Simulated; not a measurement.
**The series with 5 electrons, B to Db¹⁰⁰⁺**

The task here is to estimate one member of a computed series from the others.

Program: a radial shooting solver on a logarithmic mesh, Libxc functionals. Level of theory: Dirac Kohn-Sham, PBE, spin-unpolarised, spherical densities, point nucleus; open shells fill j = l - 1/2 first. These are calculated values, not measurements, unless marked.

**The atom as given**

* electrons: 5
* ions: B, Ne⁵⁺, P¹⁰⁺, Ca¹⁵⁺, Mn²⁰⁺, Zn²⁵⁺, Br³⁰⁺, Zr³⁵⁺, Rh⁴⁰⁺, Sn⁴⁵⁺, Cs⁵⁰⁺, Nd⁵⁵⁺, Tb⁶⁰⁺, Yb⁶⁵⁺, Re⁷⁰⁺, Hg⁷⁵⁺, At⁸⁰⁺, Th⁸⁵⁺, Am⁹⁰⁺, Fm⁹⁵⁺, Db¹⁰⁰⁺
* configuration: NIST ground configuration of each

The first run:

The run's settings:

```text
Z 5
configuration [He] 2s2 2p1
relativity Dirac
functional pbe,pbe
spin unpolarised
j_filling energy
nucleus point
c 137.035999084
```

Steps of the session up to this table: B, [He] 2s2 2p1.

One table of the session follows, with a row left open; its other results are not shown here.

From the orbitals of this run (lengths in bohr):

```
level    <r>  outermost maximum (interpolated)  90 % within
1s1/2      ?                                 ?            ?
2s1/2  1.952                              1.52         3.11
2p1/2  2.301                              1.58         3.97
2p3/2  2.302                              1.58         3.98
```

**Question.** Estimate the row for 1s1/2.

As computed: <r>: 0.3294; outermost maximum (interpolated): 0.210; 90 % within: 0.593. In the column «<r>» it is the lowest.

Run times: 21 timed runs behind this took 0.02 to 0.03 s of wall time each (median 0.02 s), on one thread (processor not recorded).
